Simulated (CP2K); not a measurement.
**C2H5Br (bromoethane) at PBE/6-31G(d) (spherical functions)**

Aim: a single-point energy of C2H5Br (bromoethane). 

The results are computed with CP2K 2026.2.

4 further runs of the same task are left out: 4 that didn't finish.

**Measured values to compare with.**

From NIST CCCBDB, for the gas: dipole moment 2.03 D.

The results are compared with them further down.

## (1) The structure to begin with

C2H5Br: 8 atoms, total charge 0, spin state singlet. SMILES: `CCBr`. Geometry: relaxed at PBE0-D4/def2-TZVP.

Bond lengths: C1–C2 1.506 Å, C2–Br3 1.950 Å, C1–H4 1.095 Å, C1–H5 1.091 Å, C1–H6 1.091 Å, C2–H7 1.088 Å, C2–H8 1.088 Å. Some angles: C1–C2–Br3 111.6°, C1–C2–H7 112.5°, C1–C2–H8 112.5°, Br3–C2–H7 105.3°, Br3–C2–H8 105.3°, C2–C1–H4 109.4°, C2–C1–H5 111.3°, C2–C1–H6 111.3°, H7–C2–H8 109.2°, H4–C1–H5 108.3°.

## (2) A single-point energy at PBE/6-31G(d) (spherical functions)

File gas.inp:

```
&GLOBAL
 PROJECT_NAME gas
 RUN_TYPE ENERGY
 PRINT_LEVEL MEDIUM
&END GLOBAL

&FORCE_EVAL
 METHOD QUICKSTEP
 &DFT
  BASIS_SET_FILE_NAME ./6_31gs.basis
  POTENTIAL_FILE_NAME POTENTIAL
  CHARGE 0
  MULTIPLICITY 1
  # Quickstep
  &QS
   METHOD GAPW
   EPS_DEFAULT 1.0E-10
  &END QS
  &MGRID
   CUTOFF 280
   REL_CUTOFF 50
   NGRIDS 4
  &END MGRID
  &POISSON
   PERIODIC NONE
   POISSON_SOLVER MULTIPOLE
  &END POISSON
  # self-consistent field
  &SCF
   SCF_GUESS ATOMIC
   EPS_SCF 1.0E-07
   MAX_SCF 150
   ADDED_MOS 5
   &DIAGONALIZATION
    ALGORITHM STANDARD
   &END DIAGONALIZATION
   &MIXING
    METHOD DIRECT_P_MIXING
    ALPHA 0.4
   &END MIXING
  &END SCF
  &XC
   &XC_FUNCTIONAL
    &GGA_X_PBE
    &END GGA_X_PBE
    &GGA_C_PBE
    &END GGA_C_PBE
   &END XC_FUNCTIONAL
  &END XC
  &PRINT
   &MOMENTS
    PERIODIC F
    REFERENCE COM
    MAX_MOMENT 1
   &END MOMENTS
   &MO ON
    ENERGIES T
    OCCUPATION_NUMBERS T
    NDIGITS 6
    &EACH
     QS_SCF 0
    &END EACH
    ADD_LAST NUMERIC
   &END MO
   &LOWDIN ON
   &END LOWDIN
   &HIRSHFELD OFF
   &END HIRSHFELD
  &END PRINT
 &END DFT
 &SUBSYS
  &CELL
   ABC [angstrom] 10.4 9.7 9.2
   PERIODIC NONE
  &END CELL
  &COORD
   SCALED T
   C    0.43045673   0.56346392   0.46910326
   C    0.49508173   0.43673196   0.52902717
   Br   0.66349519   0.47959794   0.61053804
   H    0.33650481   0.53524742   0.42448370
   H    0.48737981   0.60988660   0.38237500
   H    0.41567788   0.64070103   0.55364674
   H    0.51294712   0.35929897   0.44587500
   H    0.44105288   0.39019588   0.61762500
  &END COORD
  &KIND C
   BASIS_SET 6-31Gs
   POTENTIAL ALL
   LEBEDEV_GRID 194
   RADIAL_GRID 100
  &END KIND
  &KIND Br
   BASIS_SET 6-31Gs
   POTENTIAL ALL
   LEBEDEV_GRID 194
   RADIAL_GRID 100
  &END KIND
  &KIND H
   BASIS_SET 6-31Gs
   POTENTIAL ALL
   LEBEDEV_GRID 194
   RADIAL_GRID 100
  &END KIND
 &END SUBSYS
&END FORCE_EVAL
```

The run is started by

```console
$ OMP_NUM_THREADS=1 cp2k.psmp gas.inp > gas.out
```

The program printed:

```text
CP2K| version string:                                       CP2K version 2026.2
 CP2K| Input file name                                                   gas.inp

 GLOBAL| Basis set file name                                      ./6_31gs.basis
 GLOBAL| Potential file name                                           POTENTIAL
 GLOBAL| Coordinate file name                                      __STD_INPUT__
 GLOBAL| Method name                                                        CP2K
 GLOBAL| Project name                                                        gas
 GLOBAL| Run type                                                         ENERGY
 GLOBAL| FFT library                                                       FFTW3
 GLOBAL| Diagonalization library                                       ScaLAPACK
 GLOBAL| Global print level                                               MEDIUM
 GLOBAL| Total number of message passing processes                             1
 GLOBAL| Number of threads for this process                                    1
 GLOBAL| CPU model name                                                  UNKNOWN

 CELL| Volume [angstrom^3]:                                           928.096000
 CELL| Vector a [angstrom]:      10.400     0.000     0.000   |a| =    10.400000
 CELL| Vector b [angstrom]:       0.000     9.700     0.000   |b| =     9.700000
 CELL| Vector c [angstrom]:       0.000     0.000     9.200   |c| =     9.200000
 CELL| Angle (b,c), alpha [degree]:                                    90.000000
 CELL| Angle (a,c), beta  [degree]:                                    90.000000
 CELL| Angle (a,b), gamma [degree]:                                    90.000000
 CELL| Numerically orthorhombic:                                             YES
 CELL| Periodicity                                                          NONE

 GENERATE|  Preliminary Number of Bonds generated:                             0
 GENERATE|  Achieved consistency in connectivity generation.

 PW_GRID| Information for grid number                                          1
 PW_GRID| Cutoff [a.u.]                                                     29.4
 PW_GRID| spherical cutoff:                                                   NO
 PW_GRID|   Bounds   1              0      49                Points:          50
 PW_GRID|   Bounds   2              0      49                Points:          50
 PW_GRID|   Bounds   3              0      49                Points:          50
 PW_GRID| Volume element (a.u.^3)  0.5010E-01     Volume (a.u.^3)      6263.1023
 PW_GRID| Grid span                                                    HALFSPACE

 DFT| Spin restricted Kohn-Sham (RKS) calculation                            RKS
 DFT| Multiplicity                                                             1
 DFT| Number of spin states                                                    1
 DFT| Charge                                                                   0
 DFT| Self-interaction correction (SIC)                                       NO
 DFT| Cutoffs: density                                              1.000000E-10
 DFT|          gradient                                             1.000000E-10
 DFT|          tau                                                  1.000000E-10
 DFT|          cutoff_smoothing_range                               0.000000E+00
 DFT| XC density smoothing                                                  NONE
 DFT| XC derivatives                                                          PW

 FUNCTIONAL| GGA_X_PBE:
 FUNCTIONAL| {scale=1.000, spin-unpolarized}
 FUNCTIONAL| GGA_C_PBE:
 FUNCTIONAL| {scale=1.000, spin-unpolarized}

 QS| Method:                                                                GAPW
 QS| Density plane wave grid type                        NON-SPHERICAL FULLSPACE
 QS| Number of grid levels:                                                    4
 QS| Density cutoff [a.u.]:                                                140.0
 QS| Multi grid cutoff [a.u.]: 1) grid level                               140.0
 QS|                           2) grid level                                46.7
 QS|                           3) grid level                                15.6
 QS|                           4) grid level                                 5.2
 QS| Grid level progression factor:                                          3.0
 QS| Relative density cutoff [a.u.]:                                        25.0
 QS| Interaction thresholds: eps_pgf_orb:                                1.0E-05
 QS|                         eps_filter_matrix:                          0.0E+00
 QS|                         eps_core_charge:                            1.0E-12
 QS|                         eps_rho_gspace:                             1.0E-10
 QS|                         eps_rho_rspace:                             1.0E-10
 QS|                         eps_gvg_rspace:                             1.0E-05
 QS|                         eps_ppl:                                    1.0E-02
 QS|                         eps_ppnl:                                   1.0E-07
 QS| GAPW|      One center basis from orbital basis primitives
 QS| GAPW|                   eps_fit:                                    1.0E-04
 QS| GAPW|                   eps_iso:                                    1.0E-12
 QS| GAPW|                   eps_svd:                                    1.0E-08
 QS| GAPW|                   eps_cpc:                                    1.0E-10
 QS| GAPW|   atom-r-grid: quadrature:                                     GC_LOG
 QS| GAPW|      atom-s-grid:  max l :                                          4
[... 179 lines left out ...]
  Step     Update method      Time    Convergence         Total energy    Change
[... 1 line left out ...]
  Decoupling Energy:                                               0.0000990474
[... 1 line left out ...]
  Decoupling Energy:                                               0.0000549305
[... 1 line left out ...]
  Decoupling Energy:                                               0.0000085738
[... 1 line left out ...]
  Decoupling Energy:                                               0.0000082659
[... 1 line left out ...]
  Decoupling Energy:                                               0.0000129642
[... 1 line left out ...]
  Decoupling Energy:                                               0.0000244387
[... 1 line left out ...]
  Decoupling Energy:                                               0.0000245343
     7 DIIS/Diag.  0.29E-02    0.8     0.00202393     -2652.5665590422  8.90E-06
  Decoupling Energy:                                               0.0000244721
     8 DIIS/Diag.  0.30E-03    0.8     0.00017100     -2652.5665748014 -1.58E-05
  Decoupling Energy:                                               0.0000242916
     9 DIIS/Diag.  0.52E-04    0.8     0.00002936     -2652.5665748918 -9.04E-08
  Decoupling Energy:                                               0.0000243148
    10 DIIS/Diag.  0.13E-04    0.8     0.00000547     -2652.5665748940 -2.18E-09
  Decoupling Energy:                                               0.0000243165
    11 DIIS/Diag.  0.66E-05    0.8     0.00000305     -2652.5665748941 -1.31E-10
  Decoupling Energy:                                               0.0000243169
    12 DIIS/Diag.  0.21E-05    0.8     0.00000193     -2652.5665748941 -4.14E-11
  Decoupling Energy:                                               0.0000243154
    13 DIIS/Diag.  0.74E-06    0.8     0.00000046     -2652.5665748941 -3.18E-12
  Decoupling Energy:                                               0.0000243154
    14 DIIS/Diag.  0.62E-06    0.8     0.00000038     -2652.5665748941  4.55E-13
  Decoupling Energy:                                               0.0000243157
    15 DIIS/Diag.  0.19E-06    0.8     0.00000009     -2652.5665748942 -4.09E-12

  *** SCF run converged in    15 steps ***

  Electronic density on regular grids:        -27.7905718237       24.2094281763
  Core density on regular grids:               52.0000000000        0.0000000000
  Hard and soft densities (Lebedev):          -66.2549860352      -42.0455615767
  Total Rho_soft + Rho1_hard - Rho1_soft      -51.9999962822
  Total charge density (r-space):               0.0000037178
  Total Rho_soft + Rho0_soft (g-space):        -0.0000004609

  Overlap energy of the core charge distribution:               0.00000452984007
  Self energy of the core charge distribution:               -756.41010287845097
  Core Hamiltonian energy:                                  -2086.78787108320557
  Hartree energy:                                             124.58637218783343
  Exchange-correlation energy:                                -15.95825743791762

  GAPW| Exc from hard and soft atomic rho1:                   -87.56315087077854
  GAPW| local Eh = 1 center integrals:                        169.56643065852830

  Total energy:                                             -2652.56657489415102

 MO| EIGENVALUES AND OCCUPATION NUMBERS
 MO|
 MO|  Index      Eigenvalue [a.u.]        Eigenvalue [eV]             Occupation
 MO|      1            -480.944350          -13087.161322               2.000000
 MO|      2             -61.799466           -1681.648996               2.000000
 MO|      3             -55.717318           -1516.145336               2.000000
[... 27 lines of this table left out ...]
 MO|     31               0.137591               3.744041               0.000000
 MO| Sum:                                                              52.000000
 MO| E(Fermi):           -0.235211 a.u.         -6.400410 eV
 MO| Band gap:            0.210014 a.u.          5.714777 eV

 !-----------------------------------------------------------------------------!
                     Mulliken Population Analysis

 #  Atom  Element  Kind  Atomic population                           Net charge
       1     C        1          6.488775                             -0.488775
       2     C        1          6.373272                             -0.373272
       3     Br       2         35.102270                             -0.102270
[... 4 lines of this table left out ...]
       8     H        3          0.793698                              0.206302
 # Total charge                             52.000000                  0.000000

 !-----------------------------------------------------------------------------!

 LOWDIN POPULATION ANALYSIS

 #  Atom  Element  Kind  Atomic population                           Net charge
       1     C        1          6.391818                             -0.391818
       2     C        1          6.286398                             -0.286398
       3     Br       2         35.057846                             -0.057846
[... 4 lines of this table left out ...]
       8     H        3          0.849727                              0.150273
 # Total charge                             52.000000                 -0.000000

 ELECTRIC/MAGNETIC MOMENTS
  Reference Point [Bohr]             11.96579670      8.89732118     10.08615870
  Charges
    Electronic=    -52.00000000    Core=    52.00000000    Total=     0.00000000
  Dipoles are based on the traditional operator.
  Dipole moment [Debye]
    X= -0.2028367E+01 Y= -0.2755240E+00 Z= -0.9185350E+00  Total=      2.2436337

 ENERGY| Total FORCE_EVAL ( QS ) energy [hartree]          -2652.566574894151017

 MEMORY| Estimated peak process memory [MiB]                                 542

 -------------------------------------------------------------------------------
 ----                             MULTIGRID INFO                            ----
 -------------------------------------------------------------------------------
 count for grid        1:          14992          cutoff [a.u.]          140.00
 count for grid        2:            889          cutoff [a.u.]           46.67
 count for grid        3:            311          cutoff [a.u.]           15.56
 count for grid        4:             20          cutoff [a.u.]            5.19
 total gridlevel count  :          16212

 -------------------------------------------------------------------------------
 -                                                                             -
 -                                T I M I N G                                  -
 -                                                                             -
 -------------------------------------------------------------------------------
 SUBROUTINE                       CALLS  ASD         SELF TIME        TOTAL TIME
                                MAXIMUM       AVERAGE  MAXIMUM  AVERAGE  MAXIMUM
 CP2K                                 1  1.0    0.012    0.012   12.614   12.614
 qs_energies                          1  2.0    0.000    0.000   12.371   12.371
 scf_env_do_scf                       1  3.0    0.000    0.000   12.255   12.255
 scf_env_do_scf_inner_loop           15  4.0    0.001    0.001   12.255   12.255
 qs_ks_update_qs_env                 15  5.0    0.000    0.000   11.263   11.263
 rebuild_ks_matrix                   15  6.0    0.000    0.000   11.263   11.263
 qs_ks_build_kohn_sham_matrix        15  7.0    0.002    0.002   11.263   11.263
 qs_vxc_create                       15  8.0    0.000    0.000    5.153    5.153
 xc_vxc_pw_create                    15  9.0    0.072    0.072    5.152    5.152
 fft_wrap_pw1pw2                    275 10.3    0.003    0.003    4.090    4.090
 fft_wrap_pw1pw2_140                182 11.7    0.037    0.037    3.955    3.955
 calculate_vxc_atom                  15  8.0    0.245    0.245    3.896    3.896
 xc_rho_set_and_dset_create          15 10.0    0.048    0.048    3.455    3.455
 xc_functional_eval                 510 10.1    0.002    0.002    3.310    3.310
 libxc_lda_eval                     510 11.1    3.306    3.306    3.309    3.309
 -------------------------------------------------------------------------------

 -------------------------------------------------------------------------------
```

Wall time 13 s (1 thread of Arm Neoverse V2, shared host); peak memory 0.53 GiB.

## (3) What came out

At PBE/6-31G* (spherical functions):

| quantity | value |
| --- | --- |
| total energy | -2652.56657 Eh |
| dipole moment | 2.24 D |
| HOMO energy | -6.40 eV |
| LUMO energy | -0.69 eV |
| HOMO–LUMO gap | 5.71 eV |

**Reading.** Experiment gives 2.03 D for the dipole moment (NIST CCCBDB), so the computed value is 0.21 D (11 %) too high.
